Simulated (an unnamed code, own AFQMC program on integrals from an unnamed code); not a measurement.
# NbCNH6O2 (singlet): quantum Monte Carlo beside coupled cluster as a fragment species, def2-SVP

How near does AFQMC come to the top of the ladder for NbCNH6O2 (singlet)?

Computed with the unnamed code, Gaussian basis, and an in-house AFQMC program on its integrals; all values are calculated. Level: def2-SVP, frozen cores.

To be run: CCSD(T) on RHF; PBE (unrestricted); CCSD(T) on RHF; r2SCAN (unrestricted); PBE0 (unrestricted); B3LYP (unrestricted); CCSD(T) on RHF; wB97M-V (unrestricted); B2PLYP (unrestricted); Phaseless AFQMC, CISD trial on RHF; UHF; CCSD(T) on UHF; Phaseless AFQMC, CISD trial on UHF.

12 further runs of the same task are left out: 3 that didn't finish, 9 set aside as unsound or not needed.

### 1 The geometry

The geometry is a PBE0/def2-SVP stationary point (not a proven minimum). No spin-orbit coupling is included. Elements past krypton take def2 core potentials.

11 atoms, charge 0, spin multiplicity 1.

Atoms are counted from 1 here; the program's logs count them from 0.

Bond lengths: C1–O2 1.388 Å, C1–H6 1.103 Å, C1–H7 1.103 Å, C1–H8 1.103 Å, O2–Nb3 1.846 Å, Nb3–N4 1.946 Å, Nb3–O5 1.857 Å, N4–H9 1.018 Å, N4–H10 1.017 Å, O5–H11 0.957 Å. Angles: O2–C1–H6 110.5°, O2–C1–H7 110.2°, O2–C1–H8 110.7°, H6–C1–H7 108.5°, H6–C1–H8 108.7°, H7–C1–H8 108.4°, C1–O2–Nb3 170.0°, O2–Nb3–N4 114.5°, O2–Nb3–O5 130.7°, N4–Nb3–O5 114.8°, Nb3–N4–H9 124.6°, Nb3–N4–H10 126.0°, H9–N4–H10 109.4°, Nb3–O5–H11 161.3°.

### 2 CCSD(T) on RHF

in.yaml reads:

```yaml
crystal:
  periodic: [false, false, false]
  atoms:
    - {symbol: C, position_ang: [-0.380460, -2.054578, 1.769393]}
    - {symbol: O, position_ang: [-0.390849, -0.977357, 0.894119]}
    - {symbol: Nb, position_ang: [-0.254528, 0.612830, -0.033832]}
    - {symbol: N, position_ang: [-1.028080, 0.575295, -1.819007]}
    - {symbol: O, position_ang: [0.494623, 2.239401, 0.456927]}
    - {symbol: H, position_ang: [0.645389, -2.439232, 1.895079]}
    - {symbol: H, position_ang: [-1.012959, -2.868602, 1.377582]}
    - {symbol: H, position_ang: [-0.769009, -1.756693, 2.757517]}
    - {symbol: H, position_ang: [-1.040478, 1.366171, -2.459772]}
    - {symbol: H, position_ang: [-1.479285, -0.223804, -2.258384]}
    - {symbol: H, position_ang: [0.936836, 2.916267, 0.969576]}
basis:
  gaussian: {orbitals: def2-SVP}
magnetization: {spin_polarized: false}
correlation: {method: ccsd_t, electrons: outside_noble_gas, hamiltonian_folder: ham}
```

Run with:

```sh
$ dft run in.yaml --threads 1 --pin off --events-out ev --progress --plain --max-ram 16896MiB --backend cuda --devices 0, --max-vram 18GiB
```

Output:

```text
Functional definition: HF
  name "HF"
  cite "Fock, Z. Phys. 61, 126 (1930) doi:10.1007/BF01340294"
  parent pbe
  exchange = exact_x
  correlation = 0
1184 factors; integrals over basis functions are off by at most 1.2e-3 eV
mean field evaluation 1: about -8204.2397 eV, gradient 5.6e1 eV
mean field evaluation 2: about -8204.3885 eV, gradient 5.6e1 eV
mean field evaluation 4: about -8211.6806 eV, gradient 5.4e0 eV
mean field evaluation 8: about -8212.0443 eV, gradient 5.9e-1 eV
mean field evaluation 16: about -8212.0474 eV, gradient 2.3e-6 eV
mean field evaluation 32: about -8211.9271 eV, gradient 3.8e0 eV
mean field evaluation 64: about -8208.5250 eV, gradient 8.2e0 eV
mean field evaluation 96: about -8209.1719 eV, gradient 1.3e0 eV
mean field evaluation 128: about -8208.4800 eV, gradient 1.1e0 eV
mean field -8212.04736315 eV, -301.7871742700 hartree, gradient 2.3e-6 eV, S^2 0.000000; 3 other end points of the search recorded, 0 dependent functions left out; unrestricted orbitals would lower it
determinant -8212.04736315 eV, -301.7871742700 hartree, with singles and doubles -8235.36133319 eV, -302.6439468664 hartree
determinant -8209.20623395 eV, -301.6827646979 hartree, with singles and doubles -8231.93492699 eV, -302.5180287609 hartree
determinant -8208.78423539 eV, -301.6672565369 hartree, with singles and doubles -8231.49401333 eV, -302.5018254828 hartree
8 core orbitals not correlated: weight in the atoms' cores, before any rotation towards them, 0.966 or more for the frozen orbitals, at most 0.021 for the correlated occupied ones
reference -8212.04736315 eV, -301.7871742700 hartree; 16, 16 occupied and 93, 93 virtual orbitals, 1184 factors
second order -22.36029452 eV of doubles, -0.00000000 eV of singles
cycle   1  -23.31867711 eV  change   -4.7e-3 eV  update   3.0e-3
cycle   2  -23.31728478 eV  change    1.4e-3 eV  update   2.0e-3
cycle   3  -23.31735179 eV  change   -6.7e-5 eV  update   1.4e-3
cycle   4  -23.31762206 eV  change   -2.7e-4 eV  update   4.3e-4
cycle   5  -23.31886956 eV  change   -1.2e-3 eV  update   2.1e-4
cycle   6  -23.31907292 eV  change   -2.0e-4 eV  update   8.8e-5
cycle   7  -23.31911761 eV  change   -4.5e-5 eV  update   5.2e-5
cycle   8  -23.31899526 eV  change    1.2e-4 eV  update   2.6e-5
cycle   9  -23.31896148 eV  change    3.4e-5 eV  update   9.7e-6
perturbative correction -0.80662454 eV, -0.0296429050 hartree
Total energy: -8236.17294916 eV, -302.6737732033 hartree
```

Run time: 9 s. Hardware: 1 × NVIDIA H100 80GB HBM3 with 1 thread of AMD EPYC 7R13 (Zen 3), shared host; peak host memory 4.5 GiB.

From the report: correlation -24.1256 eV; T1 0.028; largest double amplitude 0.06.

This run also writes the integrals to the folder ham.

### 3 PBE (unrestricted)

in.yaml, as its differences from that of step 2:

```diff
@@ -16,3 +16,4 @@
   gaussian: {orbitals: def2-SVP}
-magnetization: {spin_polarized: false}
-correlation: {method: ccsd_t, electrons: outside_noble_gas, hamiltonian_folder: ham}
+magnetization: {spin_polarized: true, initial_magnetization: 0}
+hamiltonian: {xc: {name: PBE}}
+output: {orbitals: {seedname: orbitals}}
```

Run with:

```sh
$ dft run in.yaml --threads 1 --pin off --events-out ev --progress --plain --max-ram 5632MiB --backend cpu
```

Output:

```text
Functional definition: PBE
  name "PBE"
  cite "Perdew, Burke & Ernzerhof, Phys. Rev. Lett. 77, 3865 (1996) doi:10.1103/PhysRevLett.77.3865"
  parent pbe
  parameter kappa = 0.804
  parameter beta = 0.06672455060314922
  exchange = pbe_x(kappa = kappa, mu = beta*pi^2/3)
  correlation = pbe_c(beta = beta)
1241 factors; their error is unknown
mean field evaluation 1: about -8241.2803 eV, gradient 6.7e1 eV
mean field evaluation 2: about -8121.4104 eV, gradient 1.7e2 eV
mean field evaluation 4: about -8256.0197 eV, gradient 2.5e1 eV
mean field evaluation 8: about -8259.3204 eV, gradient 5.9e-1 eV
mean field evaluation 16: about -8259.2734 eV, gradient 1.9e-3 eV
mean field evaluation 32: about -8258.8227 eV, gradient 3.5e0 eV
mean field -8259.27335240 eV, -303.5226973640 hartree, gradient 1.4e-5 eV, S^2 0.000000; 4 other end points of the search recorded, 0 dependent functions left out
reference -8259.27342052 eV, -303.5226998674 hartree; 24, 24 occupied and 93, 93 virtual orbitals, 1241 factors
Total energy: -8259.27342052 eV, -303.5226998674 hartree
```

It took 9.5 s on 1 thread of AMD EPYC 7R13 (Zen 3), shared host; peak memory 4.5 GiB.

From the report: ⟨S²⟩ of the determinant 0.000 (pure singlet: 0.00).

### 4 CCSD(T) on RHF

in.yaml, as its differences from that of step 3:

```diff
@@ -15,5 +15,4 @@
 basis:
-  gaussian: {orbitals: def2-SVP}
-magnetization: {spin_polarized: true, initial_magnetization: 0}
-hamiltonian: {xc: {name: PBE}}
-output: {orbitals: {seedname: orbitals}}
+  gaussian: {orbitals: def2-TZVPP}
+magnetization: {spin_polarized: false}
+correlation: {method: ccsd_t, electrons: outside_noble_gas}
```

Run with:

```sh
$ dft run in.yaml --threads 1 --pin off --events-out ev --progress --plain --max-ram 16896MiB --backend cuda --devices 0, --max-vram 18GiB
```

Output:

```text
Functional definition: HF
  name "HF"
  cite "Fock, Z. Phys. 61, 126 (1930) doi:10.1007/BF01340294"
  parent pbe
  exchange = exact_x
  correlation = 0
1631 factors; integrals over basis functions are off by at most 1.1e-3 eV
mean field evaluation 1: about -8211.1533 eV, gradient 6.5e1 eV
mean field evaluation 2: about -8211.4440 eV, gradient 6.5e1 eV
mean field evaluation 4: about -8220.1879 eV, gradient 6.4e0 eV
mean field evaluation 8: about -8220.5996 eV, gradient 1.5e0 eV
mean field evaluation 16: about -8220.6365 eV, gradient 2.9e-6 eV
mean field evaluation 32: about -8220.5113 eV, gradient 3.4e0 eV
mean field evaluation 64: about -8217.9149 eV, gradient 3.4e-2 eV
mean field evaluation 96: about -8203.1153 eV, gradient 4.2e1 eV
mean field evaluation 128: about -8217.4451 eV, gradient 4.3e-2 eV
mean field -8220.63647665 eV, -302.1028183692 hartree, gradient 3.4e-6 eV, S^2 0.000000; 4 other end points of the search recorded, 0 dependent functions left out; unrestricted orbitals would lower it
determinant -8220.63647665 eV, -302.1028183692 hartree, with singles and doubles -8249.46914299 eV, -303.1623993138 hartree
determinant -8217.91542284 eV, -302.0028214864 hartree, with singles and doubles -8246.36807242 eV, -303.0484370725 hartree
determinant -8217.44471180 eV, -301.9855231745 hartree, with singles and doubles -8245.91711350 eV, -303.0318646378 hartree
8 core orbitals not correlated: weight in the atoms' cores, before any rotation towards them, 0.963 or more for the frozen orbitals, at most 0.024 for the correlated occupied ones
reference -8220.63647665 eV, -302.1028183692 hartree; 16, 16 occupied and 240, 240 virtual orbitals, 1631 factors
second order -28.10716349 eV of doubles, -0.00000000 eV of singles
cycle   1  -28.53281805 eV  change    -2.2e0 eV  update   3.5e-2
cycle   2  -28.60710753 eV  change   -7.4e-2 eV  update   1.1e-2
cycle   3  -28.59982851 eV  change    7.3e-3 eV  update   7.3e-3
cycle   4  -28.60442658 eV  change   -4.6e-3 eV  update   3.9e-3
cycle   5  -28.60523016 eV  change   -8.0e-4 eV  update   1.7e-3
cycle   6  -28.60753165 eV  change   -2.3e-3 eV  update   7.7e-4
cycle   7  -28.60762853 eV  change   -9.7e-5 eV  update   3.4e-4
cycle   8  -28.60783970 eV  change   -2.1e-4 eV  update   1.6e-4
cycle   9  -28.60776756 eV  change    7.2e-5 eV  update   9.2e-5
cycle  10  -28.60768762 eV  change    8.0e-5 eV  update   5.1e-5
cycle  11  -28.60771160 eV  change   -2.4e-5 eV  update   2.5e-5
perturbative correction -1.30502285 eV, -0.0479587053 hartree
Total energy: -8250.54921110 eV, -303.2020910847 hartree
```

Run time: 15 s. Hardware: 1 × NVIDIA H100 80GB HBM3 with 1 thread of AMD EPYC 7R13 (Zen 3), shared host; peak host memory 4.5 GiB.

From the report: correlation -29.9127 eV; T1 0.025; largest double amplitude 0.06.

### 5 r2SCAN (unrestricted)

in.yaml, as its differences from that of step 4:

```diff
@@ -15,4 +15,4 @@
 basis:
-  gaussian: {orbitals: def2-TZVPP}
-magnetization: {spin_polarized: false}
-correlation: {method: ccsd_t, electrons: outside_noble_gas}
+  gaussian: {orbitals: def2-SVP}
+magnetization: {spin_polarized: true, initial_magnetization: 0}
+hamiltonian: {xc: {name: r2SCAN}}
```

Run with:

```sh
$ dft run in.yaml --threads 1 --pin off --events-out ev --progress --plain --max-ram 5632MiB --backend cpu
```

Output:

```text
Functional definition: r2SCAN
  name "r2SCAN"
  cite "Furness, Kaplan, Ning, Perdew & Sun, J. Phys. Chem. Lett. 11, 8208 (2020) doi:10.1021/acs.jpclett.0c02405"
  cite "Furness, Kaplan, Ning, Perdew & Sun, J. Phys. Chem. Lett. 11, 9248 (2020) doi:10.1021/acs.jpclett.0c03077"
  parent r2scan
  parameter k0 = 0.174
  parameter k1 = 0.065
  parameter a1 = 4.9479
  exchange = r2scan_x(k0 = k0, k1 = k1, a1 = a1)
  correlation = r2scan_c
1241 factors; their error is unknown
mean field evaluation 1: about -8248.3455 eV, gradient 6.2e1 eV
mean field evaluation 2: about -8163.6498 eV, gradient 1.5e2 eV
mean field evaluation 4: about -8262.1314 eV, gradient 1.5e1 eV
mean field evaluation 8: about -8263.4334 eV, gradient 1.8e-1 eV
mean field evaluation 16: about -8263.3871 eV, gradient 3.4e-4 eV
mean field evaluation 32: about -8263.3891 eV, gradient 7.4e-3 eV
mean field evaluation 64: about -8262.5377 eV, gradient 2.5e0 eV
mean field -8263.38907713 eV, -303.6739474584 hartree, gradient 7.8e-6 eV, S^2 0.091216; 9 other end points of the search recorded, 0 dependent functions left out
reference -8263.38911350 eV, -303.6739487946 hartree; 24, 24 occupied and 93, 93 virtual orbitals, 1241 factors
Total energy: -8263.38911350 eV, -303.6739487946 hartree
```

Wall time 47 s (1 thread of AMD EPYC 7R13 (Zen 3), shared host); peak memory 4.5 GiB.

From the report: ⟨S²⟩ of the determinant 0.091 (pure singlet: 0.00).

### 6 PBE0 (unrestricted)

in.yaml, as its differences from that of step 5:

```diff
@@ -17,2 +17,3 @@
 magnetization: {spin_polarized: true, initial_magnetization: 0}
-hamiltonian: {xc: {name: r2SCAN}}
+hamiltonian: {xc: {name: PBE0}}
+output: {orbitals: {seedname: orbitals}}
```

Same command.

Output:

```text
Functional definition: PBE0
  name "PBE0"
  cite "Adamo & Barone, J. Chem. Phys. 110, 6158 (1999) doi:10.1063/1.478522"
  cite "Perdew, Burke & Ernzerhof, Phys. Rev. Lett. 77, 3865 (1996) doi:10.1103/PhysRevLett.77.3865"
  parent pbe
  parameter a = 0.25
  parameter kappa = 0.804
  parameter beta = 0.06672455060314922
  exchange = (1 - a)*pbe_x(kappa = kappa, mu = beta*pi^2/3) + a*exact_x
  correlation = pbe_c(beta = beta)
1184 factors; integrals over basis functions are off by at most 1.2e-3 eV
mean field evaluation 1: about -8246.0748 eV, gradient 5.6e1 eV
mean field evaluation 2: about -8203.7613 eV, gradient 1.2e2 eV
mean field evaluation 4: about -8257.8486 eV, gradient 6.4e0 eV
mean field evaluation 8: about -8258.3294 eV, gradient 9.5e-1 eV
mean field evaluation 16: about -8258.3337 eV, gradient 4.8e-4 eV
mean field evaluation 32: about -8258.3170 eV, gradient 3.6e-1 eV
mean field -8258.33374944 eV, -303.4881675923 hartree, gradient 6.4e-6 eV, S^2 0.000000; 3 other end points of the search recorded, 0 dependent functions left out
reference -8258.33380155 eV, -303.4881695073 hartree; 24, 24 occupied and 93, 93 virtual orbitals, 1184 factors
Total energy: -8258.33380155 eV, -303.4881695073 hartree
```

Wall time 15 s (1 thread of AMD EPYC 7R13 (Zen 3), shared host); peak memory 4.5 GiB.

From the report: ⟨S²⟩ of the determinant 0.000 (pure singlet: 0.00).

### 7 B3LYP (unrestricted)

in.yaml, as its differences from that of step 6:

```diff
@@ -17,3 +17,2 @@
 magnetization: {spin_polarized: true, initial_magnetization: 0}
-hamiltonian: {xc: {name: PBE0}}
-output: {orbitals: {seedname: orbitals}}
+hamiltonian: {xc: {name: B3LYP}}
```

Same command.

Output:

```text
Functional definition: B3LYP
  name "B3LYP"
  cite "Stephens, Devlin, Chabalowski & Frisch, J. Phys. Chem. 98, 11623 (1994) doi:10.1021/j100096a001"
  cite "Becke, Phys. Rev. A 38, 3098 (1988) doi:10.1103/PhysRevA.38.3098"
  cite "Lee, Yang & Parr, Phys. Rev. B 37, 785 (1988) doi:10.1103/PhysRevB.37.785"
  cite "Vosko, Wilk & Nusair, Can. J. Phys. 58, 1200 (1980) doi:10.1139/p80-159"
  parameter a0 = 0.2
  parameter ax = 0.72
  parameter ac = 0.81
  exchange = (1 - a0 - ax)*slater_x + ax*b88_x + a0*exact_x
  correlation = (1 - ac)*vwn_rpa_c + ac*lyp_c
1184 factors; integrals over basis functions are off by at most 1.2e-3 eV
mean field evaluation 1: about -8251.9762 eV, gradient 6.2e1 eV
mean field evaluation 2: about -8187.7848 eV, gradient 1.4e2 eV
mean field evaluation 4: about -8266.1322 eV, gradient 9.9e0 eV
mean field evaluation 8: about -8266.8857 eV, gradient 7.6e-1 eV
mean field evaluation 16: about -8266.8887 eV, gradient 2.5e-4 eV
mean field evaluation 32: about -8266.3452 eV, gradient 3.8e0 eV
mean field -8266.88871056 eV, -303.8025566146 hartree, gradient 1.1e-5 eV, S^2 0.000000; 4 other end points of the search recorded, 0 dependent functions left out
reference -8266.88903276 eV, -303.8025684552 hartree; 24, 24 occupied and 93, 93 virtual orbitals, 1184 factors
Total energy: -8266.88903276 eV, -303.8025684552 hartree
```

It took 13 s on 1 thread of AMD EPYC 7R13 (Zen 3), shared host; peak memory 4.5 GiB.

From the report: ⟨S²⟩ of the determinant 0.000 (pure singlet: 0.00).

### 8 CCSD(T) on RHF

in.yaml, as its differences from that of step 7:

```diff
@@ -15,4 +15,4 @@
 basis:
-  gaussian: {orbitals: def2-SVP}
-magnetization: {spin_polarized: true, initial_magnetization: 0}
-hamiltonian: {xc: {name: B3LYP}}
+  gaussian: {orbitals: "def2-QZVPP.json"}
+magnetization: {spin_polarized: false}
+correlation: {method: ccsd_t, electrons: outside_noble_gas}
```

Run with:

```sh
$ dft run in.yaml --threads 1 --pin off --events-out ev --progress --plain --max-ram 16896MiB --backend cuda --devices 0, --max-vram 18GiB
```

Output:

```text
Functional definition: HF
  name "HF"
  cite "Fock, Z. Phys. 61, 126 (1930) doi:10.1007/BF01340294"
  parent pbe
  exchange = exact_x
  correlation = 0
3021 factors; integrals over basis functions are off by at most 9.1e-4 eV
mean field evaluation 1: about -8211.3221 eV, gradient 6.7e1 eV
mean field evaluation 2: about -8211.4924 eV, gradient 6.7e1 eV
mean field evaluation 4: about -8220.5939 eV, gradient 6.6e0 eV
mean field evaluation 8: about -8221.0065 eV, gradient 1.5e0 eV
mean field evaluation 16: about -8221.0455 eV, gradient 2.6e-6 eV
mean field evaluation 32: about -8221.0451 eV, gradient 2.3e-1 eV
mean field evaluation 64: about -8218.3489 eV, gradient 6.0e-2 eV
mean field evaluation 96: about -8215.5194 eV, gradient 5.0e0 eV
mean field -8221.04545654 eV, -302.1178481033 hartree, gradient 2.9e-6 eV, S^2 0.000000; 4 other end points of the search recorded, 0 dependent functions left out; unrestricted orbitals would lower it
determinant -8221.04545654 eV, -302.1178481033 hartree, with singles and doubles -8251.87286038 eV, -303.2507342987 hartree
determinant -8218.35058208 eV, -302.0188132932 hartree, with singles and doubles -8248.83320345 eV, -303.1390289668 hartree
determinant -8217.87740137 eV, -302.0014242230 hartree, with singles and doubles -8248.38997751 eV, -303.1227407139 hartree
8 core orbitals not correlated: weight in the atoms' cores, before any rotation towards them, 0.962 or more for the frozen orbitals, at most 0.024 for the correlated occupied ones
reference -8221.04545654 eV, -302.1178481033 hartree; 16, 16 occupied and 465, 465 virtual orbitals, 3021 factors
second order -30.11206102 eV of doubles, -0.00000000 eV of singles
cycle   1  -30.19522627 eV  change    -2.8e0 eV  update   3.8e-2
cycle   2  -30.30775359 eV  change   -1.1e-1 eV  update   1.1e-2
cycle   3  -30.29602030 eV  change    1.2e-2 eV  update   7.2e-3
cycle   4  -30.29734451 eV  change   -1.3e-3 eV  update   3.9e-3
cycle   5  -30.29925113 eV  change   -1.9e-3 eV  update   1.8e-3
cycle   6  -30.30164985 eV  change   -2.4e-3 eV  update   8.0e-4
cycle   7  -30.30152132 eV  change    1.3e-4 eV  update   3.6e-4
cycle   8  -30.30194269 eV  change   -4.2e-4 eV  update   1.7e-4
cycle   9  -30.30188946 eV  change    5.3e-5 eV  update   9.4e-5
cycle  10  -30.30178105 eV  change    1.1e-4 eV  update   5.2e-5
cycle  11  -30.30181337 eV  change   -3.2e-5 eV  update   2.7e-5
perturbative correction -1.45329734 eV, -0.0534076921 hartree
Total energy: -8252.80056725 eV, -303.2848268974 hartree
```

It took 65 s on 1 × NVIDIA H100 80GB HBM3 with 1 thread of AMD EPYC 7R13 (Zen 3), shared host; peak host memory 4.5 GiB.

From the report: correlation -31.7551 eV; T1 0.024; largest double amplitude 0.04.

### 9 wB97M-V (unrestricted)

in.yaml, as its differences from that of step 8:

```diff
@@ -15,4 +15,5 @@
 basis:
-  gaussian: {orbitals: "def2-QZVPP.json"}
-magnetization: {spin_polarized: false}
-correlation: {method: ccsd_t, electrons: outside_noble_gas}
+  gaussian: {orbitals: def2-SVP}
+magnetization: {spin_polarized: true, initial_magnetization: 0}
+hamiltonian: {xc: {name: wB97M-V}}
+output: {orbitals: {seedname: orbitals}}
```

Run with:

```sh
$ dft run in.yaml --threads 1 --pin off --events-out ev --progress --plain --max-ram 5632MiB --backend cpu
```

Output:

```text
Functional definition: wB97M-V
  name "wB97M-V"
  cite "Mardirossian & Head-Gordon, J. Chem. Phys. 144, 214110 (2016) doi:10.1063/1.4952647"
  cite "Becke, J. Chem. Phys. 107, 8554 (1997) doi:10.1063/1.475007"
  cite "Vydrov & Van Voorhis, J. Chem. Phys. 133, 244103 (2010) doi:10.1063/1.3521275"
  # Of w^i u^j: cxij and so on, Table III.
  parameter omega = 0.3/bohr
  parameter cx = 0.15
  parameter cx01 = 1.007
  parameter cx10 = 0.259
  parameter css00 = 0.443
  parameter css04 = -1.437
  parameter css10 = -4.535
  parameter css20 = -3.390
  parameter css43 = 4.278
  parameter cos00 = 1.000
  parameter cos10 = 1.358
  parameter cos20 = 2.924
  parameter cos21 = -8.812
  parameter cos60 = -1.390
  parameter cos61 = 9.142
  parameter b = 6.0
  parameter c = 0.01
  gx(w, u) = 1 - cx + cx01*u + cx10*w
  gss(w, u) = css00 + css04*u^4 + css10*w + css20*w^2 + css43*w^4*u^3
  gos(w, u) = cos00 + cos10*w + (cos20 + cos21*u)*w^2 + (cos60 + cos61*u)*w^6
  exchange = spin_sum(e_x_unif_sr(omega)*gx(b97_w, b97_u_x)) + cx*exact_x_sr(omega) + exact_x_lr(omega)
  correlation = spin_sum(e_c_pw_mod_same_spin*gss(b97_w, b97_u_same))
      + integral(e_c_pw_mod_opposite_spin*gos(b97_w_opposite, b97_u_opposite)) + vv10(b, c)
1184 factors; integrals over basis functions are off by at most 1.2e-3 eV
312 factors; integrals over basis functions are off by at most 1.5e-5 eV
mean field evaluation 1: about -8250.9469 eV, gradient 5.0e1 eV
mean field evaluation 2: about -8239.6902 eV, gradient 7.6e1 eV
mean field evaluation 4: about -8260.8263 eV, gradient 2.7e0 eV
mean field evaluation 8: about -8261.0441 eV, gradient 4.6e-1 eV
mean field evaluation 16: about -8261.0490 eV, gradient 2.0e-3 eV
mean field evaluation 32: about -8261.0490 eV, gradient 1.6e-5 eV
mean field -8261.04900373 eV, -303.5879513469 hartree, gradient 1.6e-5 eV, S^2 0.000000; 4 other end points of the search recorded, 0 dependent functions left out
reference -8261.04908453 eV, -303.5879543164 hartree; 24, 24 occupied and 93, 93 virtual orbitals, 1184 factors
Total energy: -8261.04908453 eV, -303.5879543164 hartree
```

Run time: 49 s. Hardware: 1 thread of AMD EPYC 7R13 (Zen 3), shared host; peak memory 4.5 GiB.

From the report: ⟨S²⟩ of the determinant 0.000 (pure singlet: 0.00).

(Part 1 of 2 ends here.)
